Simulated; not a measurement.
# Zr2BN (R-3m): notebook

One crystal, Zr2BN, is run at these levels: r2SCAN; tasks: single point, equation of state.

Everything below comes from runs of the program. Logs are shortened: lines on timing, memory, paths and dates and some standing lists are left out, and cuts for length are marked.

### 1 The crystal as given

The structure is trigonal, space group R-3m (No. 166). The conventional cell has a = 3.336 Å, b = 3.336 Å, c = 16.606 Å, α = 90.00°, β = 90.00°, γ = 120.00°. Around Zr (site symmetry 3m) lie 3 N at 2.35 Å and 3 B at 2.40 Å. N (site symmetry -3m) has 6 Zr at 2.35 Å as nearest neighbours. Around B (site symmetry -3m) lie 6 Zr at 2.40 Å.

The cell comes from a database or a generator and needn't be the stable form of this composition.

### 2 Single point, r2SCAN, 12.53 Å³/atom (volume scaled by 0.94)

Contents of input.yaml:

```yaml
crystal:
  lattice:
    - [1.6337332247, 0.943236317, 5.4224393482]
    - [-1.6337332247, 0.943236317, 5.4224393482]
    - [0.0, -1.886472634, 5.4224393482]
  atoms:
    - { symbol: Zr, position: [0.74753582, 0.74753582, 0.74753582] }
    - { symbol: Zr, position: [0.25246418, 0.25246418, 0.25246418] }
    - { symbol: "N", position: [0.0, 0.0, 0.0] }
    - { symbol: B, position: [0.5, 0.5, 0.5] }
hamiltonian:
  xc: r2scan
  pseudopotentials: { kind: paw }
kpoints:
  mp_grid: { grid: [9, 9, 9] }
scf:
  occupations: { method: fermi_dirac, width: 0.05 }
output:
  forces: true
  stress: true
  eigenvalues: true
```

Potentials or basis: built-in PAW.

Command:

```bash
> dft run input.yaml --threads 2 --pin off --max-ram 5632MiB --backend cpu --events-out ev --progress --plain --runs-dir out
```

Log:

```text
Warning: RAYON_NUM_THREADS=2 ignored (pool sized by the plan → 2); use --threads N
basis.fft_grid_basis auto: the FFT boxes are laid along the combinations [[1, 0, -1], [0, 1, -1], [0, 0, 1]] of the cell's own vectors, 3.267, 3.267 and 5.741 Å long. The dense box has 24×24×45 points. Along the cell's own vectors, as sized, it would have 45×45×45, 3.52 times as many. Of the 12 symmetry operations that the crystal satisfies within crystal.symmetry.tolerance (time reversal apart; of a slab, those that keep its plane) the dense box along the cell's own vectors carries 12, and the one as laid loses 8 of those. basis.fft_grid_basis: typed keeps the cell's own vectors: state it where this run's energies or levels are differenced outside the engine with another run's, or held beside a run that keeps those vectors.
Engine: dft, aarch64-unknown-linux-gnu
Pseudopotentials: kind: paw
Pseudopotential: Zr, paw, valence charge 12, recommended cutoff 500 eV (meta_gga), Zr.paw
Pseudopotential: N, paw, valence charge 5, recommended cutoff 500 eV (meta_gga), N.paw
Pseudopotential: B, paw, valence charge 3, recommended cutoff 500 eV (meta_gga), B.paw
Functional definition: r2SCAN
  parameter k0 = 0.174
  parameter k1 = 0.065
  parameter a1 = 4.9479
  exchange = r2scan_x(k0 = k0, k1 = k1, a1 = a1)
  correlation = r2scan_c
Crystal: 4 atoms, lattice volume = 50.136 Å³
Basis set: ecut = 500 eV, 1255 PW (Γ), FFT grids on a1−a3, a2−a3, a3, exchange–correlation on 96×96×180 points (64 copies of the dense FFT grid, shifted against one another)
Bands: 20, of which v1, the nominal top of the filled ones, is band 16 counted from 1 (15 counted from 0)
Symmetry: 12 space group operations
Space group: R-3m (ITA 166), of the structure as read, at distance tolerance 3.7e-5 Å
k-points: 85 of 729
Non-local potential: Zr, projectors of the file, l = 0: 3, l = 1: 2, l = 2: 2, l = 3: 2
Non-local potential: N, projectors of the file, l = 0: 2, l = 1: 2, l = 2: 1
Non-local potential: B, projectors of the file, l = 0: 2, l = 1: 2, l = 2: 1
PAW form: soft (Blöchl's): semilocal exchange-correlation on the pseudo side does not see the compensation charge
PAW frozen core: Zr, regenerated for the run's functional (the file was generated under x = pbe(κ = 0.804, μ = 0.2195149727645171), c = pbe(β = 0.06672455060314922))
PAW frozen core: N, regenerated for the run's functional (the file was generated under x = pbe(κ = 0.804, μ = 0.2195149727645171), c = pbe(β = 0.06672455060314922))
PAW frozen core: B, regenerated for the run's functional (the file was generated under x = pbe(κ = 0.804, μ = 0.2195149727645171), c = pbe(β = 0.06672455060314922))
PAW one-centre angular grid: Zr, 590 points (default); XC on 160 Gauss nodes
PAW one-centre angular grid: N, 302 points (default); XC on 160 Gauss nodes
PAW one-centre angular grid: B, 302 points (default); XC on 160 Gauss nodes
Initial density: superposition of atomic densities (neutral atoms: chi_scale 0, normalization atom), corrected by the library's trained network
Initial wavefunctions: pseudopotential atomic-orbital guess
Functional: x = r2scan, c = r2scan; τ floored in thin density (d = 2e-4 eV/Å³)
SCF iter   1: F=—  HF=-8936.330166 eV  |F-HF|=—  |Δ(HF+E_count)|=         —  Δρ=1.13e-2  dr2=1.11e-1  dr2_τ=2.31e-1  ethr=1.77e-3  ⟨swp⟩=5.3  Hψ=7893  notcnv=0
preconditioner: auto → Kerker (q_TF=auto, 2.532 Å⁻¹)  [metal: Δε(μ)=0.031 eV  Ē_g=8.158 eV  σ=0.050 eV  W_gap=0.15  n_scr=16 (ndim 8)  ℏωp=21.0 eV  f_vac=0.000  D(μ)=0.93/eV (n_scr^D=2)]
SCF iter   2: F=—  HF=-8936.444927 eV  |F-HF|=—  |Δ(HF+E_count)|=   1.15e-1  Δρ=7.62e-3  dr2=4.40e-2  dr2_τ=8.44e-4  ethr=3.46e-4  ⟨swp⟩=2.0  Hψ=3315  notcnv=0
SCF iter   3: F=—  HF=-8936.442768 eV  |F-HF|=—  |Δ(HF+E_count)|=   2.16e-3  Δρ=4.18e-3  dr2=1.13e-2  dr2_τ=1.61e-3  ethr=1.37e-4  ⟨swp⟩=2.0  Hψ=2721  notcnv=0
SCF iter   4: F=—  HF=-8936.440909 eV  |F-HF|=—  |Δ(HF+E_count)|=   1.86e-3  Δρ=1.03e-3  dr2=1.04e-3  dr2_τ=3.20e-5  ethr=3.54e-5  ⟨swp⟩=2.0  Hψ=2279  notcnv=0
SCF iter   5: F=—  HF=-8936.440917 eV  |F-HF|=—  |Δ(HF+E_count)|=   8.22e-6  Δρ=5.49e-4  dr2=2.44e-4  dr2_τ=1.07e-5  ethr=3.24e-6  ⟨swp⟩=2.2  Hψ=2387  notcnv=0
SCF iter   6: F=—  HF=-8936.440900 eV  |F-HF|=—  |Δ(HF+E_count)|=   1.77e-5  Δρ=1.42e-4  dr2=1.13e-5  dr2_τ=7.76e-7  ethr=7.64e-7  ⟨swp⟩=2.0  Hψ=2402  notcnv=0
SCF iter   7: F=—  HF=-8936.440901 eV  |F-HF|=—  |Δ(HF+E_count)|=   1.14e-6  Δρ=3.66e-5  dr2=6.31e-7  dr2_τ=2.89e-8  ethr=3.54e-8  ⟨swp⟩=2.0  Hψ=2362  notcnv=0
SCF iter   8: F=-8936.440901 eV  HF=-8936.440901 eV  |F-HF|=1.23e-8  |Δ(HF+E_count)|=   2.32e-7  Δρ=1.20e-5  dr2=7.88e-8  dr2_τ=4.38e-9  ethr=3.13e-10  ⟨swp⟩=5.5  Hψ=7557  notcnv=0
SCF 1 converged in 8 iterations: F = -8936.440901 eV  dr2 = 7.88e-8
SCF converged after 8 iterations
Free energy (F): -8936.440901 eV
Harris-Foulkes:  -8936.440901 eV  (|F-HF|=1.23e-8)
Internal energy: -8936.433553 eV  (E = F + TS)
E sigma→0 (E₀):  -8936.437227 eV
Entropy (-TS):   -0.007348 eV (-1.837 meV/atom)
Fermi energy:    15.825479 eV
--- Per-component energies (eV) ---
  E_band       = -104.778374
  E_kinetic    = 854.022587
  E_local      = -1236.447004  (includes V_loc(G=0)·N_el)
  E_nonlocal   = 213.072921
  E_hartree    = 385.239328
  E_xc         = -407.562614
  E_vxc        = -554.681812  (∫ρ·V_xc dr)
  E_paw        = -6149.946827  (= ΣΔE_a)
  E_vpaw       = -182.813247  (= ΣTr[D̂ρ^β])
  E_aug_tail   = 0.000034  (compensation charges beyond the density's cutoff)
  E_vtau       = 31.588749  (kinetic-family band-sum trace: ∫τ·v_τ [+ j·A + Jᵃ·Aᵃ] dr)
  E_ewald      = -2594.434489
  E_core_change = -0.377490  (= ΣΔE_core)
  E_smearing   = -0.007348  (= −TS)
  E_closure    = 0.000000  (closes the sum)
  Σ components = -8936.440901   (vs F -8936.440901, Δ=0.00e0)
--- Forces (eV/Å), atoms counted from 1 ---
  atom   1  Zr    -0.00000000    -0.00000000    -0.09920555
  atom   2  Zr     0.00000000     0.00000000     0.09920555
  atom   3  N     -0.00000000     0.00000000     0.00000000
  atom   4  B      0.00000000     0.00000000     0.00000000
  max |Σ_I F_I| component: 2.78e-17 eV/Å
--- Stress (GPa, compression-positive) ---
       14.441069       0.000000       0.000000
        0.000000      14.441069       0.000000
        0.000000       0.000000      14.637308
  P = ⅓ Tr σ = 14.5065 GPa (145.065 kbar)
--- Band table (eV; the first three rows and the last of 85) ---
  k-point 0: bands = ["-34.1919", "-34.0686", "-12.2234", "-11.2418", "-11.2418", "-11.1990", "-11.1608", "-11.1608", "0.1878", "8.4468", "9.5440", "11.4157", "11.4157", "15.9409", "16.6203", "16.8310", "16.8310", "16.9467", "16.9467", "18.5536"]
  k-point 1: bands = ["-34.1779", "-34.0620", "-12.1750", "-11.3354", "-11.2667", "-11.2613", "-11.2093", "-11.1825", "0.2726", "8.3246", "9.8438", "11.4867", "11.6125", "14.9799", "15.5702", "16.0686", "16.6127", "17.7271", "17.7344", "19.1344"]
  k-point 2: bands = ["-34.1410", "-34.0463", "-12.0454", "-11.5703", "-11.5129", "-11.3100", "-11.2488", "-11.2372", "0.4379", "8.3402", "10.4734", "11.5843", "11.6205", "13.8552", "14.4326", "15.5190", "16.4988", "18.5440", "18.7086", "19.3179"]
  k-point 84: bands = ["-34.1351", "-34.1055", "-11.8496", "-11.6234", "-11.3099", "-11.2562", "-11.2386", "-11.1879", "0.4006", "7.7577", "11.2734", "11.6826", "11.6959", "13.4801", "14.6573", "15.2734", "16.9567", "18.0343", "18.4725", "19.0026"]
```

Run time: 7.7 s. Hardware: 2 threads of Arm Neoverse V1, shared host; peak memory 0.5 GiB.

Results:

```
Free energy            : -8936.4409 eV
Pressure               : 14.5 GPa
Largest force          : 0.099 eV/Å
Band gap on the k mesh : none (metal or under the smearing width)
```

Caveat: the PAW data sets come from PBE, with cores solved anew for the run's functional, which leaves a small shift of forces and pressure.

### 3 Single point, r2SCAN, 12.80 Å³/atom (volume scaled by 0.96)

Edit input.yaml of step 2 so:

```diff
@@ -2,5 +2,5 @@
   lattice:
-    - [1.6337332247, 0.943236317, 5.4224393482]
-    - [-1.6337332247, 0.943236317, 5.4224393482]
-    - [0.0, -1.886472634, 5.4224393482]
+    - [1.6452387673, 0.9498790452, 5.460626799]
+    - [-1.6452387673, 0.9498790452, 5.460626799]
+    - [0.0, -1.8997580903, 5.460626799]
   atoms:
@@ -21 +21,5 @@
   eigenvalues: true
+  write_density: true
+  write_potential: true
+  elf: true
+  volumetric_format: npy
```

Potentials or basis: built-in PAW.

Command:

```bash
> dft run input.yaml --threads 2 --pin off --max-ram 5632MiB --backend cpu --events-out ev --progress --plain --runs-dir out
```

It took 10 s on 2 threads of Arm Neoverse V1, shared host; peak memory 0.51 GiB.

The run converged. Its results:

```
Free energy            : -8936.5193 eV
Pressure               : 9.1 GPa
Largest force          : 0.072 eV/Å
Band gap on the k mesh : none (metal or under the smearing width)
```

Caveat: the PAW data sets come from PBE, with cores solved anew for the run's functional, which leaves a small shift of forces and pressure.

### 4 Single point, r2SCAN, 13.07 Å³/atom (volume scaled by 0.98)

Edit input.yaml of step 3 so:

```diff
@@ -2,5 +2,5 @@
   lattice:
-    - [1.6452387673, 0.9498790452, 5.460626799]
-    - [-1.6452387673, 0.9498790452, 5.460626799]
-    - [0.0, -1.8997580903, 5.460626799]
+    - [1.6565856001, 0.9564301421, 5.4982874842]
+    - [-1.6565856001, 0.9564301421, 5.4982874842]
+    - [0.0, -1.9128602843, 5.4982874842]
   atoms:
```

Command:

```bash
> dft run input.yaml --threads 2 --pin off --max-ram 5632MiB --backend cpu --events-out ev --progress --plain --runs-dir out
```

Wall time 10 s (2 threads of Arm Neoverse V1, shared host); peak memory 0.52 GiB.

It converged, with:

```
Free energy            : -8936.5637 eV
Pressure               : 4.3 GPa
Largest force          : 0.044 eV/Å
Band gap on the k mesh : none (metal or under the smearing width)
```

Caveat: the PAW data sets come from PBE, with cores solved anew for the run's functional, which leaves a small shift of forces and pressure.

### 5 Single point, r2SCAN, 13.33 Å³/atom

Edit input.yaml of step 4 so:

```diff
@@ -2,5 +2,5 @@
   lattice:
-    - [1.6565856001, 0.9564301421, 5.4982874842]
-    - [-1.6565856001, 0.9564301421, 5.4982874842]
-    - [0.0, -1.9128602843, 5.4982874842]
+    - [1.6677790856, 0.962892704, 5.5354392023]
+    - [-1.6677790856, 0.962892704, 5.5354392023]
+    - [0.0, -1.925785408, 5.5354392023]
   atoms:
@@ -21,5 +21 @@
   eigenvalues: true
-  write_density: true
-  write_potential: true
-  elf: true
-  volumetric_format: npy
```

Command:

```bash
> dft run input.yaml --threads 2 --pin off --max-ram 5632MiB --backend cpu --events-out ev --progress --plain --runs-dir out
```

Run time: 8.1 s. Hardware: 2 threads of Arm Neoverse V1, shared host; peak memory 0.52 GiB.

It converged, with:

| Property | Result |
| --- | --- |
| Free energy | -8936.5774 eV |
| Pressure | -0.1 GPa |
| Largest force | 0.016 eV/Å |
| Band gap on the k mesh | none (metal or under the smearing width) |

Caveat: the PAW data sets come from PBE, with cores solved anew for the run's functional, which leaves a small shift of forces and pressure.

### 6 Single point, r2SCAN, 13.60 Å³/atom (volume scaled by 1.02)

Edit input.yaml of step 5 so:

```diff
@@ -2,5 +2,5 @@
   lattice:
-    - [1.6677790856, 0.962892704, 5.5354392023]
-    - [-1.6677790856, 0.962892704, 5.5354392023]
-    - [0.0, -1.925785408, 5.5354392023]
+    - [1.6788243021, 0.9692696627, 5.5720988084]
+    - [-1.6788243021, 0.9692696627, 5.5720988084]
+    - [0.0, -1.9385393254, 5.5720988084]
   atoms:
```

Potentials or basis: built-in PAW.

Command:

```bash
> dft run input.yaml --threads 2 --pin off --max-ram 5632MiB --backend cpu --events-out ev --progress --plain --runs-dir out
```

Run time: 8.2 s. Hardware: 2 threads of Arm Neoverse V1, shared host; peak memory 0.52 GiB.

Results (log left out):

* Free energy: -8936.5634 eV
* Pressure: -4.1 GPa
* Largest force: 0.011 eV/Å
* Band gap on the k mesh: none (metal or under the smearing width)

Caveat: the PAW data sets come from PBE, with cores solved anew for the run's functional, which leaves a small shift of forces and pressure.

### 7 Single point, r2SCAN, 13.87 Å³/atom (volume scaled by 1.04)

Edit input.yaml of step 6 so:

```diff
@@ -2,5 +2,5 @@
   lattice:
-    - [1.6788243021, 0.9692696627, 5.5720988084]
-    - [-1.6788243021, 0.9692696627, 5.5720988084]
-    - [0.0, -1.9385393254, 5.5720988084]
+    - [1.6897260641, 0.9755637979, 5.6082822821]
+    - [-1.6897260641, 0.9755637979, 5.6082822821]
+    - [0.0, -1.9511275959, 5.6082822821]
   atoms:
```

Command:

```bash
> dft run input.yaml --threads 2 --pin off --max-ram 5632MiB --backend cpu --events-out ev --progress --plain --runs-dir out
```

It took 8.1 s on 2 threads of Arm Neoverse V1, shared host; peak memory 0.52 GiB.

The run converged. Its results:

```yaml
Free_energy: -8936.5243 eV
Pressure: -7.6 GPa
Largest_force: 0.038 eV/Å
Band_gap_on_the_k_mesh: none (metal or under the smearing width)
```

Caveat: the PAW data sets come from PBE, with cores solved anew for the run's functional, which leaves a small shift of forces and pressure.

### 8 Single point, r2SCAN, 14.13 Å³/atom (volume scaled by 1.06)

Edit input.yaml of step 7 so:

```diff
@@ -2,5 +2,5 @@
   lattice:
-    - [1.6897260641, 0.9755637979, 5.6082822821]
-    - [-1.6897260641, 0.9755637979, 5.6082822821]
-    - [0.0, -1.9511275959, 5.6082822821]
+    - [1.7004889406, 0.9817777476, 5.6440047884]
+    - [-1.7004889406, 0.9817777476, 5.6440047884]
+    - [0.0, -1.9635554952, 5.6440047884]
   atoms:
```

Command:

```bash
> dft run input.yaml --threads 2 --pin off --max-ram 5632MiB --backend cpu --events-out ev --progress --plain --runs-dir out
```

It took 8.4 s on 2 threads of Arm Neoverse V1, shared host; peak memory 0.52 GiB.

The run converged. Its results:

```
Free energy            : -8936.4624 eV
Pressure               : -10.9 GPa
Largest force          : 0.064 eV/Å
Band gap on the k mesh : none (metal or under the smearing width)
```

Caveat: the PAW data sets come from PBE, with cores solved anew for the run's functional, which leaves a small shift of forces and pressure.

### 9 Equation of state, r2SCAN

Potentials or basis: built-in PAW.

This step only gathers the single runs of the series.

Results:

```yaml
Equilibrium_volume: 13.33 Å³/atom
Bulk_modulus_at_fixed_shape_and_positions: 209 GPa
Pressure_derivative_of_the_bulk_modulus: 4.0
```

Energy against volume, from the lowest point:
```tsv
volume (Å³/atom)	energy (meV/atom)
12.534	34.14
12.801	14.54
13.067	3.43
13.334	0.00
13.601	3.51
13.867	13.30
14.134	28.75
```

Caveat: the cell was scaled at fixed shape and fractional positions, which overstates the stiffness of a crystal with free parameters, most of all of layers and chains; the PAW data sets were made with another functional, which shifts forces and pressure a little.
